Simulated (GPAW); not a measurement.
# Cr3SnN (Pm-3m) in GPAW: settings compared

The runs below take Cr3SnN through single point, with LDA, PBEsol.

Everything below comes from runs of GPAW 26.7.0. Logs are shortened: lines on timing, memory, paths and dates and some standing lists are left out, and cuts for length are marked. The log counts tension as positive stress, the text compression.

## 1. The structure

It takes space group Pm-3m (No. 221, cubic). The conventional cell has a = 3.937 Å, b = 3.937 Å, c = 3.937 Å, α = 90.00°, β = 90.00°, γ = 90.00°. Around Sn (site symmetry m-3m) lie 12 Cr at 2.78 Å. Cr (site symmetry 4/mmm) has 2 N at 1.97 Å as nearest neighbours. N (site symmetry m-3m) has 6 Cr at 1.97 Å as nearest neighbours.

The cell comes from a database or a generator and needn't be the stable form of this composition.

## 2. Single point, LDA, collinear spin, ferromagnetic start

run.py

```python
from ase import Atoms
from ase.dft.bandgap import bandgap
from ase.io import write
from ase.units import GPa
from gpaw import GPAW, PW

atoms = Atoms(['Sn', 'Cr', 'Cr', 'Cr', 'N'],
              cell=[[3.936886, 0.0, 0.0],
                    [0.0, 3.936886, 0.0],
                    [0.0, 0.0, 3.936886]],
              scaled_positions=[[0.0, 0.0, 0.0],
                                [0.5, 0.5, 0.0],
                                [0.0, 0.5, 0.5],
                                [0.5, 0.0, 0.5],
                                [0.5, 0.5, 0.5]],
              pbc=True)
atoms.set_initial_magnetic_moments([0.0, 4.0, 4.0, 4.0, 0.0])

calc = GPAW(mode=PW(600),
            xc='LDA',
            kpts={'size': (6, 6, 6), 'gamma': True},
            occupations={'name': 'fermi-dirac', 'width': 0.05},
            nbands=37,
            maxiter=120,
            txt='gpaw.txt')
atoms.calc = calc
energy = atoms.get_potential_energy()
forces = atoms.get_forces()
stress = atoms.get_stress()
calc.write('gs.gpw')
write('result.traj', atoms)
print(f'Energy: {energy:.6f} eV')
print('Forces (eV/A):')
print(forces.round(4))
print('Stress (GPa):', (stress / GPa).round(3))
print('Moments:', calc.get_magnetic_moments().round(3))
print('Fermi level:', round(calc.get_fermi_level(), 4), 'eV')
print(f'Gap: {bandgap(calc)[0]:.4f} eV, direct: {bandgap(calc, direct=True)[0]:.4f} eV')
```

Potentials or basis: the program's PAW data sets (release 1.2.1) made for this functional, pw.

Run with:

```bash
OMP_NUM_THREADS=1 python run.py
```

gpaw.txt:

```text
__  _  _
 | _ |_)|_||  |
 |__||  | ||/\| - 26.7.0

Input parameters:
  mode=PW(ecut=600.0),
  kpts=MonkhorstPack(size=(6, 6, 6), gamma=True),
  maxiter=120,
  nbands=37,
  occupations=Occupations(name='fermi-dirac', width=0.05),
  xc=XC(name='LDA')

Diagonalizing LCAO Hamiltonian
Converting LCAO to pw mode
   .---------.
  /|         |
 * |         |
 |Cr   N     |
 | |  Cr     |
 | .---------.
 |/    Cr   /
 Sn--------*

Atoms  # Å, Bohr magnetons
|   | symbol |        x |        y |        z |    initial magnetic moments |
|---|--------|----------|----------|----------|-----------------------------|
| 0 |     Sn | 0.000000 | 0.000000 | 0.000000 | ( 0.0000,  0.0000,  0.0000) |
| 1 |     Cr | 1.968443 | 1.968443 | 0.000000 | ( 0.0000,  0.0000,  4.0000) |
| 2 |     Cr | 0.000000 | 1.968443 | 1.968443 | ( 0.0000,  0.0000,  4.0000) |
| 3 |     Cr | 1.968443 | 0.000000 | 1.968443 | ( 0.0000,  0.0000,  4.0000) |
| 4 |      N | 1.968443 | 1.968443 | 1.968443 | ( 0.0000,  0.0000,  0.0000) |

Unit cell  # Å
| periodic |        x |        y |        z |  lengths |    angles |
|----------|----------|----------|----------|----------|-----------|
|      yes | 3.936886 | 0.000000 | 0.000000 | 3.936886 | 90.000000 |
|      yes | 0.000000 | 3.936886 | 0.000000 | 3.936886 | 90.000000 |
|      yes | 0.000000 | 0.000000 | 3.936886 | 3.936886 | 90.000000 |

Number of symmetries: 48
Symmetry operations  # r_c * U_cc + t_c -> r_c
|    | kind |            matrix            |
|----|------|------------------------------|
|  0 |  E   |  1, 0, 0,  0, 1, 0,  0, 0, 1 |
|  1 |  σ   |  1, 0, 0,  0, 1, 0,  0, 0,-1 |
|  2 |  σ   |  1, 0, 0,  0, 0, 1,  0, 1, 0 |
|  3 |  C4  |  1, 0, 0,  0, 0, 1,  0,-1, 0 |
|  4 |  C4  |  1, 0, 0,  0, 0,-1,  0, 1, 0 |
|  5 |  σ   |  1, 0, 0,  0, 0,-1,  0,-1, 0 |
|  6 |  σ   |  1, 0, 0,  0,-1, 0,  0, 0, 1 |
|  7 |  C2  |  1, 0, 0,  0,-1, 0,  0, 0,-1 |
|  8 |  σ   |  0, 1, 0,  1, 0, 0,  0, 0, 1 |
|  9 |  C2  |  0, 1, 0,  1, 0, 0,  0, 0,-1 |
| 10 |  C3  |  0, 1, 0,  0, 0, 1,  1, 0, 0 |
| 11 |  S6  |  0, 1, 0,  0, 0, 1, -1, 0, 0 |
| 12 |  S6  |  0, 1, 0,  0, 0,-1,  1, 0, 0 |
| 13 |  C3  |  0, 1, 0,  0, 0,-1, -1, 0, 0 |
| 14 |  C4  |  0, 1, 0, -1, 0, 0,  0, 0, 1 |
| 15 |  S4  |  0, 1, 0, -1, 0, 0,  0, 0,-1 |
| 16 |  C3  |  0, 0, 1,  1, 0, 0,  0, 1, 0 |
| 17 |  S6  |  0, 0, 1,  1, 0, 0,  0,-1, 0 |
| 18 |  σ   |  0, 0, 1,  0, 1, 0,  1, 0, 0 |
| 19 |  C4  |  0, 0, 1,  0, 1, 0, -1, 0, 0 |
| 20 |  C2  |  0, 0, 1,  0,-1, 0,  1, 0, 0 |
| 21 |  S4  |  0, 0, 1,  0,-1, 0, -1, 0, 0 |
| 22 |  S6  |  0, 0, 1, -1, 0, 0,  0, 1, 0 |
| 23 |  C3  |  0, 0, 1, -1, 0, 0,  0,-1, 0 |
| 24 |  S6  |  0, 0,-1,  1, 0, 0,  0, 1, 0 |
| 25 |  C3  |  0, 0,-1,  1, 0, 0,  0,-1, 0 |
| 26 |  C4  |  0, 0,-1,  0, 1, 0,  1, 0, 0 |
| 27 |  σ   |  0, 0,-1,  0, 1, 0, -1, 0, 0 |
| 28 |  S4  |  0, 0,-1,  0,-1, 0,  1, 0, 0 |
| 29 |  C2  |  0, 0,-1,  0,-1, 0, -1, 0, 0 |
| 30 |  C3  |  0, 0,-1, -1, 0, 0,  0, 1, 0 |
| 31 |  S6  |  0, 0,-1, -1, 0, 0,  0,-1, 0 |
| 32 |  C4  |  0,-1, 0,  1, 0, 0,  0, 0, 1 |
| 33 |  S4  |  0,-1, 0,  1, 0, 0,  0, 0,-1 |
| 34 |  S6  |  0,-1, 0,  0, 0, 1,  1, 0, 0 |
| 35 |  C3  |  0,-1, 0,  0, 0, 1, -1, 0, 0 |
| 36 |  C3  |  0,-1, 0,  0, 0,-1,  1, 0, 0 |
| 37 |  S6  |  0,-1, 0,  0, 0,-1, -1, 0, 0 |
| 38 |  σ   |  0,-1, 0, -1, 0, 0,  0, 0, 1 |
| 39 |  C2  |  0,-1, 0, -1, 0, 0,  0, 0,-1 |
| 40 |  σ   | -1, 0, 0,  0, 1, 0,  0, 0, 1 |
| 41 |  C2  | -1, 0, 0,  0, 1, 0,  0, 0,-1 |
| 42 |  C2  | -1, 0, 0,  0, 0, 1,  0, 1, 0 |
| 43 |  S4  | -1, 0, 0,  0, 0, 1,  0,-1, 0 |
| 44 |  S4  | -1, 0, 0,  0, 0,-1,  0, 1, 0 |
| 45 |  C2  | -1, 0, 0,  0, 0,-1,  0,-1, 0 |
| 46 |  C2  | -1, 0, 0,  0,-1, 0,  0, 0, 1 |
| 47 |  i   | -1, 0, 0,  0,-1, 0,  0, 0,-1 |

BZ-sampling:
  Number of BZ points: 216
  Number of IBZ points: 20

  Monkhorst-Pack size: [6, 6, 6]
  Monkhorst-Pack shift: [0.08333333333333333, 0.08333333333333333, 0.08333333333333333]

K-points  # in reciprocal-cell coordinates
|     |                                coordinates |     weight |
|-----|--------------------------------------------|------------|
|   0 | (  0.00000000,   0.00000000,   0.00000000) | 0.00462963 |
|   1 | (  0.16666667,   0.00000000,   0.00000000) | 0.02777778 |
|   2 | (  0.16666667,   0.16666667,   0.00000000) | 0.05555556 |
|   3 | (  0.16666667,   0.16666667,   0.16666667) | 0.03703704 |
|   4 | (  0.33333333,   0.00000000,   0.00000000) | 0.02777778 |
|   5 | (  0.33333333,   0.16666667,   0.00000000) | 0.11111111 |
|   6 | (  0.33333333,   0.16666667,   0.16666667) | 0.11111111 |
|   7 | (  0.33333333,   0.33333333,   0.00000000) | 0.05555556 |
|   8 | (  0.33333333,   0.33333333,   0.16666667) | 0.11111111 |
|   9 | (  0.33333333,   0.33333333,   0.33333333) | 0.03703704 |
| ... |                                            |            |
|  19 | (  0.50000000,   0.50000000,   0.50000000) | 0.00462963 |

Plane wave coefficients: 2054
Cutoff: 600.0 eV

Spin-components: 2 (collinear spins)
Bands:           37
Projectors:      29
Spin-degeneracy: 1
Datatype:        complex128

Parallelization:
  kpt:    1
  domain: 1
  band:   1

Density:
  Valence electrons: 37.0
  Components: 2
  Grid points: [24 24 24]
  Charge: 0.0  # |e|

Potential:
  Grid points: [24 24 24]

species:
  Sn:
    name:    Tin
    Z:       50.0
    valence: 14
    core:    36
    charge:  0.0  # [|e|]
    compensation charges:
      type: gauss
      rc: 0.38  # [Å]
      lmax: 2
    cutoffs:
      filter: 2.23  # [Å]
      core: 2.35  # [Å]
    projectors
    | kind |    occ | energy [eV] | rcut [Å] |
    |------|--------|-------------|----------|
    |   5s |  2.000 |     -10.799 |    1.201 |
    |   5p |  2.000 |      -3.869 |    1.270 |
    |   4d | 10.000 |     -25.910 |    1.185 |
    |    s |        |      16.413 |    1.201 |
    |    p |        |      23.342 |    1.270 |
    |    d |        |       1.302 |    1.185 |

    Using partial waves for Sn as LCAO basis

  Cr:
    name:    Chromium
    Z:       24.0
    valence: 6
    core:    18
    charge:  0.0  # [|e|]
    compensation charges:
      type: gauss
      rc: 0.35  # [Å]
      lmax: 2
    cutoffs:
      filter: 2.14  # [Å]
      core: 3.04  # [Å]
    projectors
    | kind |    occ | energy [eV] | rcut [Å] |
    |------|--------|-------------|----------|
    |   4s |  1.000 |      -4.191 |    1.164 |
    |   4p |  0.000 |      -1.079 |    1.217 |
    |   3d |  5.000 |      -3.128 |    1.111 |
    |    s |        |      23.021 |    1.164 |
    |    p |        |      26.132 |    1.217 |
    |    d |        |      24.083 |    1.111 |

    Using partial waves for Cr as LCAO basis

  N:
    name:    Nitrogen
    Z:       7.0
    valence: 5
    core:    2
    charge:  0.0  # [|e|]
    compensation charges:
      type: gauss
      rc: 0.18  # [Å]
      lmax: 2
    cutoffs:
      filter: 1.11  # [Å]
      core: 0.96  # [Å]
    projectors
    | kind |    occ | energy [eV] | rcut [Å] |
    |------|--------|-------------|----------|
    |   2s |  2.000 |     -18.420 |    0.603 |
    |   2p |  3.000 |      -7.237 |    0.529 |
    |    s |        |       8.791 |    0.603 |
    |    p |        |      19.974 |    0.529 |
    |    d |        |       0.000 |    0.577 |

    Using partial waves for N as LCAO basis

Reference energy: -254916.511340  # eV

eigensolver:
  PPCG
  Converge bands: occupied
  niter=2

density mixing:
  MSR1-Mixer
  Pratt-step length: 0.05
  Maximum mixing coefficient: 0.75
  Old densities: 10
  SVD Regularization: 0.005
  Good broyden scale: 1.0
  Trust region scale: 1.0
  Backstep threshold: 4.0
  History deletion threshold: 6.0
  Fourier metric: weight=20.0, sigma=0.015

occupation numbers:
  Fermi-Dirac:
    width: 0.0500  # eV

poisson solver:
  ecut: 4800.0  # eV

xc functional:
  name: None

convergence criteria:
- Maximum [total energy] change in last 3 cyles: 0.0005 eV / valence electron
- Maximum integral of absolute [dens]ity change: 0.0001 electrons / valence electron
- Maximum integral of absolute [eigenst]ate change: 4e-08 eV^2 / valence electron
maximum number of iterations: 120

SCF iterations
|iter     | |      energy | eigst |  dens |  magmom |
|---------|-|-------------|-------|-------|---------|
|iter:   1| |  -46.663333 | +0.37 |       | +11.9823|
|iter:   2| |  -46.085227 | -1.43 | -0.72 | +11.7803|
|iter:   3| |  -45.527298 | -0.89 | -0.75 |  +9.0980|
|iter:   4| |  -46.085451 | -1.69 | -0.99 |  +7.1824|
|iter:   5| |  -46.405178 | -1.30 | -1.09 |  +5.5185|
|iter:   6| |  -46.346011 | -1.78 | -1.29 |  +3.4918|
|iter:   7| |  -46.435773 | -2.29 | -1.44 |  +2.1230|
|iter:   8| |  -46.464586 | -2.64 | -1.63 |  +1.7299|
|iter:   9| |  -46.471668 | -3.18 | -2.05 |  +1.5586|
|iter:  10| |  -46.475027c| -3.67 | -2.53 |  +1.3702|
|iter:  11| |  -46.479036c| -3.64 | -2.68 |  +1.0866|
|iter:  12| |  -46.483890c| -3.55 | -2.73 |  +0.7578|
|iter:  13| |  -46.484179c| -4.51 | -2.75 |  +0.7278|
|iter:  14| |  -46.487343c| -3.72 | -2.86 |  +0.4544|
|iter:  15| |  -46.488711c| -3.75 | -3.00 |  +0.1798|
|iter:  16| |  -46.488658c| -5.06 | -2.82 |  +0.1975|
|iter:  17| |  -46.488129c| -4.13 | -2.88 |  +0.3715|
|iter:  18| |  -46.488715c| -4.03 | -3.16 |  +0.1844|
|iter:  19| |  -46.488884c| -5.01 | -3.03 |  +0.2277|
|iter:  20| |  -46.488849c| -5.15 | -3.27 |  +0.1699|
|iter:  21| |  -46.488902c| -5.81 | -3.62 |  +0.1551|
|iter:  22| |  -46.488914c| -6.39 | -4.23c|  +0.1458|
|iter:  23| |  -46.488920c| -6.73 | -4.54c|  +0.1393|
|iter:  24| |  -46.488930c| -6.52 | -4.72c|  +0.1292|
|iter:  25| |  -46.488931c| -7.53c| -5.09c|  +0.1288|

Converged in 25 steps
Energy contributions relative to reference atoms: (reference = -254916.511340)

Energy contributions:
  Kinetic:         -29.777610
  Coulomb:          15.048094
  Zero:              0.331557
  External:          0.000000
  Xc:              -32.064946
  Entropy:          -0.052053
  Spinorbit:         0.000000
  ----------------------------
  Free energy:     -46.514957
  Extrapolated:    -46.488931

dipole moment: (-23.017309, -23.017309, -23.017309)  # |e|*Ang

Total magnetic moment: (0.000000, 0.000000, 0.128773)

Local magnetic moments
|        x |        y |         z |
|----------|----------|-----------|
| 0.000000 | 0.000000 | -0.002899 |  # Sn   0
| 0.000000 | 0.000000 |  0.042227 |  # Cr   1
| 0.000000 | 0.000000 |  0.042227 |  # Cr   2
| 0.000000 | 0.000000 |  0.042227 |  # Cr   3
| 0.000000 | 0.000000 | -0.002024 |  # N    4

Fermi level: 10.893
Eigenvalues  # (at kpt = [0.000, 0.000, 0.000])
| band index |      eig [eV] | occ [0-1] |      eig [eV] | occ [0-1] |
|------------|---------------|-----------|---------------|-----------|
|          0 |       -10.404 |     1.000 |       -10.405 |     1.000 |
|        ... |               |           |               |           |
|         10 |         8.253 |     1.000 |         8.278 |     1.000 |
|         11 |         8.253 |     1.000 |         8.278 |     1.000 |
|         12 |         8.253 |     1.000 |         8.282 |     1.000 |
|         13 |         8.255 |     1.000 |         8.282 |     1.000 |
|         14 |         8.255 |     1.000 |         8.282 |     1.000 |
|         15 |        10.796 |     0.875 |        10.849 |     0.707 |
[... 8 lines left out ...]
|         24 |        12.448 |     0.000 |        12.485 |     0.000 |
|         25 |        12.448 |     0.000 |        12.485 |     0.000 |
|        ... |               |           |               |           |
|         36 |        20.267 |     0.000 |        20.308 |     0.000 |

No gap
No difference between direct/indirect transitions

Forces  # eV/Ang
|        x |       y |        z |
|----------|---------|----------|
| -0.00000 | 0.00000 |  0.00000 |  # Sn   0
|  0.00000 | 0.00000 |  0.00000 |  # Cr   1
|  0.00000 | 0.00000 |  0.00000 |  # Cr   2
|  0.00000 | 0.00000 |  0.00000 |  # Cr   3
| -0.00000 | 0.00000 | -0.00000 |  # N    4

Stress tensor  # eV/Ang^3
|        x |        y |        z |
|----------|----------|----------|
| 0.119997 | 0.000000 | 0.000000 |
| 0.000000 | 0.119997 | 0.000000 |
| 0.000000 | 0.000000 | 0.119997 |

# Writing to gs.gpw (mode='')
```

It took 2.7 min on 1 thread of Arm Neoverse V1, shared host; peak memory 0.22 GiB.

Results:

- Free energy: -46.5150 eV
- Pressure: -19.2 GPa
- Band gap on the k mesh: none (metal or under the smearing width)
- Net moment: 0.13 μB per cell
- Site moments: Sn -0.00; Cr +0.04; N -0.00 μB

Levels at points of the mesh, in eV from the Fermi level:
Spin up:
```csv
k point,band 16,band 17,band 18,band 19,band 20,band 21,band 22,band 23
"(0.00, 0.00, 0.00)",-0.10,-0.10,-0.10,0.38,0.38,0.94,0.94,0.94
"(0.50, 0.00, 0.00)",-0.78,-0.54,-0.13,-0.13,0.11,0.58,1.09,1.09
"(0.50, 0.50, 0.00)",-1.05,-1.05,-0.16,-0.13,0.28,0.35,0.41,1.62
"(0.50, 0.50, 0.50)",-1.24,-0.97,-0.97,-0.97,0.28,0.28,1.34,1.34
```
Spin down:
| k point | band 15 | band 16 | band 17 | band 18 | band 19 | band 20 | band 21 | band 22 | band 23 | band 24 |
| --- | --- | --- | --- | --- | --- | --- | --- | --- | --- | --- |
| (0.00, 0.00, 0.00) | -2.61 | -0.04 | -0.04 | -0.04 | 0.41 | 0.41 | 0.94 | 0.94 | 0.94 | 1.42 |
| (0.50, 0.00, 0.00) | -1.46 | -0.75 | -0.48 | -0.09 | -0.09 | 0.15 | 0.61 | 1.11 | 1.11 | 1.59 |
| (0.50, 0.50, 0.00) | -1.10 | -1.02 | -1.02 | -0.14 | -0.10 | 0.34 | 0.38 | 0.46 | 1.64 | 1.77 |
| (0.50, 0.50, 0.50) | -1.22 | -1.22 | -0.94 | -0.94 | -0.94 | 0.34 | 0.34 | 1.38 | 1.38 | 1.38 |

Caveat: the cutoff is short for stress and forces, so pressures can be off by a GPa or more; the starting moments collapsed, and a magnetic state may lie lower; so large a pressure means that the cell lies far from this level's equilibrium, or that cutoff or potentials fall short. 

(Continued in part 2 of 2.)
